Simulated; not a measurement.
**YTe: response to strain**

YTe is deformed so: xy engineering shear strain of +1.5 %. What stress and forces result, by LAPW, PAW and all-electron datasets made for the crystal?

Program: an electronic-structure code. Level of theory: DFT PBEsol, scalar-relativistic. These are calculated values, not measurements.

## Step 1: The system as given

It takes space group Fm-3m (No. 225, cubic). Conventional cell: a = 6.161 Å, b = 6.161 Å, c = 6.161 Å, α = 90.00°, β = 90.00°, γ = 90.00°. Around Y (site symmetry m-3m) lie 6 Te at 3.08 Å. Te (site symmetry m-3m) is surrounded by 6 Y at 3.08 Å.

Coordinates:

```cif
data_structure
_symmetry_space_group_name_H-M 'P 1'
_symmetry_Int_Tables_number 1
_cell_length_a 4.3563
_cell_length_b 4.3563
_cell_length_c 4.3563
_cell_angle_alpha 60.000
_cell_angle_beta 60.000
_cell_angle_gamma 60.000
_cell_volume 58.46
loop_
_atom_site_label
_atom_site_type_symbol
_atom_site_fract_x
_atom_site_fract_y
_atom_site_fract_z
_atom_site_occupancy
Y1 Y 0.00000 0.00000 0.00000 1
Te1 Te 0.50000 0.50000 0.50000 1
```

Atoms are numbered in the order of the input: Y1, Te2.

## Step 2: The deformed structure

Space group Fm-3m before, Immm after.

## Step 3: All-electron LAPW

Input file input.yaml:

```yaml
crystal:
  lattice:
    - [0.0231025313, 3.08033751, 3.08033751]
    - [3.08033751, 0.0231025313, 3.08033751]
    - [3.1034400413, 3.1034400413, 0.0]
  atoms:
    - { symbol: "Y", position: [0.0, 0.0, 0.0] }
    - { symbol: Te, position: [0.5, 0.5, 0.5] }
kpoints:
  mp_grid: { grid: [9, 9, 9] }
scf:
  occupations: { method: fermi_dirac, width: 0.08 }
hamiltonian:
  xc: pbesol
  pseudopotentials: { kind: all_electron, lapw: { basis_error: 0.001 } }
output:
  forces: true
  stress: true
  eigenvalues: true
```

Run with:

```console
dft run input.yaml --threads 1 --pin off --max-ram 2048MiB --backend cpu --events-out ev --progress --plain --runs-dir out
```

The log of the run (excerpt; [...] marks lines left out):

```text
LAPW: plane waves up to 6.911 Å⁻¹, error target 1.0e-3 eV per atom; small_component_spin mean_spin; Y in spheres of 1.512 Å, 27 of its electrons in bands, Dirac shells []; Te in spheres of 1.569 Å, 24 of its electrons in bands, Dirac shells []
[...]
Pseudopotentials: kind: all_electron
Pseudopotential: Y, LAPW, valence charge 27, Koelling and Harmon's equation, gaussian nucleus
Pseudopotential: Te, LAPW, valence charge 24, Koelling and Harmon's equation, gaussian nucleus
Functional definition: PBEsol
[...]
Crystal: 2 atoms, lattice volume = 58.452 Å³
Basis set: ecut = 181.99255722332975 eV, 331 PW (Γ), exchange–correlation at level 2
Bands: 31, of which v1, the nominal top of the filled ones, is band 26 counted from 1 (25 counted from 0)
Symmetry: 8 space group operations
Space group: Immm (ITA 71), of the structure as read, at distance tolerance 3.9e-5 Å
k-points: 125 of 729
[...]
SCF iter   1: F=—  HF=-276874.470892 eV  |F-HF|=—  |Δ(HF+E_count)|=         —  Δρ=1.05e-2  dr2=1.37e-1  ethr=2.69e-4  ⟨swp⟩=3.0  Hψ=24123  notcnv=0
[...]
the basis was enlarged: its passes take 123.6 KiB over the memory plan, 1 of 1 planned eigensolver slots
[...]
SCF iter   8: F=-276874.438995 eV  HF=-276874.438995 eV  |F-HF|=4.66e-9  |Δ(HF+E_count)|=   1.83e-8  Δρ=1.33e-5  dr2=8.88e-8  ethr=1.60e-8  ⟨swp⟩=2.0  Hψ=11781  notcnv=0
[...]
SCF converged after 8 iterations
Free energy (F): -276874.438995 eV
[...]
E sigma→0 (E₀):  -276874.428005 eV
Entropy (-TS):   -0.021979 eV (-10.989 meV/atom)
Fermi energy:    13.749726 eV
[...]
--- Forces (eV/Å), atoms counted from 1 ---
  atom   1  Y      0.00000000     0.00000000     0.00000000
  atom   2  Te     0.00000000     0.00000000     0.00000000
[...]
--- Stress (GPa, compression-positive) ---
       -2.470761      -0.127812       0.000000
       -0.127812      -2.470761      -0.000000
        0.000000      -0.000000      -2.470784
  P = ⅓ Tr σ = -2.4708 GPa (-24.708 kbar)
--- Band table (eV; the first three rows and the last of 125) ---
[...]
```

It took 24 s on 1 thread, shared host.

Read from it: pressure -2.47 GPa; no gap.

## Step 4: PAW with frozen cores

Changes to input.yaml since step 3:

```diff
@@ -14,3 +14,3 @@
   xc: pbesol
-  pseudopotentials: { kind: all_electron, lapw: { basis_error: 0.001 } }
+  pseudopotentials: { kind: paw }
 output:
@@ -19 +19,2 @@
   eigenvalues: true
+  efg: { contact_densities: true }
```

Run with:

```console
dft run input.yaml --threads 1 --pin off --max-ram 2048MiB --backend cpu --events-out ev --progress --plain --runs-dir out
```

The log of the run (excerpt; [...] marks lines left out):

```text
Y, Te: output.efg is read without spin–orbit coupling, which moves field gradients at and beside such atoms by some per cent and up to a factor of two; PAW files take it under magnetization.noncollinear and magnetization.spin_orbit
[...]
Pseudopotentials: kind: paw
Pseudopotential: Y, paw, valence charge 11, recommended cutoff 420 eV (normal)
Pseudopotential: Te, paw, valence charge 16, recommended cutoff 420 eV (normal)
Functional definition: PBEsol
[...]
Crystal: 2 atoms, lattice volume = 58.452 Å³
Basis set: ecut = 420 eV, 1151 PW (Γ), exchange–correlation on 60×60×60 points (8 copies of the dense FFT grid, shifted against one another)
Bands: 18, of which v1, the nominal top of the filled ones, is band 14 counted from 1 (13 counted from 0)
Symmetry: 8 space group operations
Space group: Immm (ITA 71), of the structure as read, at distance tolerance 3.9e-5 Å
k-points: 125 of 729
[...]
Free energy (F): -10699.339680 eV
[...]
E sigma→0 (E₀):  -10699.328689 eV
Entropy (-TS):   -0.021982 eV (-10.991 meV/atom)
Fermi energy:    11.762131 eV
[...]
--- Forces (eV/Å), atoms counted from 1 ---
  atom   1  Y      0.00000000     0.00000000    -0.00000000
  atom   2  Te     0.00000000     0.00000000     0.00000000
[...]
--- Stress (GPa, compression-positive) ---
       -2.481583      -0.127828       0.000000
       -0.127828      -2.481583      -0.000000
        0.000000      -0.000000      -2.481642
  P = ⅓ Tr σ = -2.4816 GPa (-24.816 kbar)
--- PAW observables at the nuclei: V_zz in 10²¹ V/m², potentials from the cell's mean, atoms counted from 1 ---
  atom   1  Y  V_zz =    -0.052579   η = 0.9823   by run symmetry: allowed
            electrostatic potential = -5716.038852 V   contact ρ = 443140.629837 e/Å³
  atom   2  Te V_zz =    -0.552324   η = 0.9863   by run symmetry: allowed
            electrostatic potential = -8649.539028 V   contact ρ = 1466617.861321 e/Å³
--- Band table (eV; the first three rows and the last of 125) ---
[... band rows left out ...]
[...]
```

It took 8.2 s on 1 thread, shared host.

In short: pressure -2.48 GPa; no gap; Vzz Y1 -0.05 (η = 0.98), Te2 -0.55 (η = 0.99) (10²¹ V/m²).

## Step 5: Datasets made for this crystal

Changes to input.yaml since step 4:

```diff
@@ -14,3 +14,3 @@
   xc: pbesol
-  pseudopotentials: { kind: paw }
+  pseudopotentials: { kind: all_electron, datasets: crystal }
 output:
```

Run with:

```console
dft run input.yaml --threads 1 --pin off --max-ram 2048MiB --backend cpu --events-out ev --progress --plain --runs-dir out
```

The log of the run (excerpt; [...] marks lines left out):

```text
[...]
band count auto-derived: 20 (N_el = 27.0; filled up to band 14; 18 by the electrons, moments and atoms)
Y, Te: output.efg is read without spin–orbit coupling, which moves field gradients at and beside such atoms by some per cent and up to a factor of two; PAW files take it under magnetization.noncollinear and magnetization.spin_orbit
[...]
Pseudopotentials: kind: all_electron
Pseudopotential: Y, paw, valence charge 11, recommended cutoff 240 eV (normal), Koelling and Harmon's equation, gaussian nucleus
Pseudopotential: Te, paw, valence charge 16, recommended cutoff 240 eV (normal), Koelling and Harmon's equation, gaussian nucleus
Functional definition: PBEsol
[...]
Crystal: 2 atoms, lattice volume = 58.452 Å³
Basis set: ecut = 240 eV, 531 PW (Γ), exchange–correlation on 48×48×48 points (8 copies of the dense FFT grid, shifted against one another)
[...]
  atom   1  Y      0.00000000     0.00000000    -0.00000000
  atom   2  Te     0.00000000     0.00000000     0.00000000
[...]
--- Stress (GPa, compression-positive) ---
       -2.472467      -0.127761       0.000000
       -0.127761      -2.472467      -0.000000
        0.000000      -0.000000      -2.472541
  P = ⅓ Tr σ = -2.4725 GPa (-24.725 kbar)
--- PAW observables at the nuclei: V_zz in 10²¹ V/m², potentials from the cell's mean, atoms counted from 1 ---
  atom   1  Y  V_zz =    -0.052097   η = 0.9194   by run symmetry: allowed
            electrostatic potential = -5714.158651 V   contact ρ = 443205.455984 e/Å³
  atom   2  Te V_zz =    -0.541182   η = 0.9871   by run symmetry: allowed
            electrostatic potential = -8647.551873 V   contact ρ = 1466443.654680 e/Å³
--- Band table (eV; the first three rows and the last of 125) ---
  k-point 0: bands = ["-30.0141", "-24.0333", "-24.0332", "-24.0080", "-24.0073", "-24.0067", "-10.0270", "-10.0239", "-10.0203", "0.5868", "11.4750", "11.5176", "11.5636", "13.4420", "13.4972", "13.5602", "14.0789", "14.0800", "14.9466"]
[...]
```

It took 15 s on 1 thread, shared host.

Read from it: pressure -2.47 GPa; no gap; Vzz Y1 -0.05 (η = 0.92), Te2 -0.54 (η = 0.99) (10²¹ V/m²).

## Step 6: Side by side

Stress (GPa, compression positive):

```tsv
method	xx	yy	zz	yz	xz	xy
LAPW	-2.47	-2.47	-2.47	0.00	0.00	-0.13
PAW	-2.48	-2.48	-2.48	0.00	0.00	-0.13
crystal datasets	-2.47	-2.47	-2.47	0.00	0.00	-0.13
```

| method | pressure (GPa) | Vzz Y1 (10²¹ V/m²) | Vzz Te2 (10²¹ V/m²) | SCF cycles, all passes | time |
| --- | --- | --- | --- | --- | --- |
| LAPW | -2.47 | – | – | 8 | 24 s |
| PAW | -2.48 | -0.05 | -0.55 | 7 | 8.2 s |
| crystal datasets | -2.47 | -0.05 | -0.54 | 9 | 15 s |

## Step 7: What came out

| quantity | value |
| --- | --- |
| pressure | LAPW -2.47, PAW -2.48, crystal datasets -2.47 GPa |
| largest shear or deviatoric stress (LAPW) | 0.13 GPa |

What this shows: The largest part of the stress beyond the pressure is 0.13 GPa in size, in the xy component; the atoms are carried along and not relaxed. No run of the undeformed cell stands beside it, so the pressure holds what the given cell had before the change. PAW: stress within 0.01 GPa of LAPW. Crystal datasets: stress within 0.01 GPa of LAPW. Spin-orbit coupling is left out, though the cell holds Te; in elements this heavy it can shift bands and gaps by tenths of an eV.
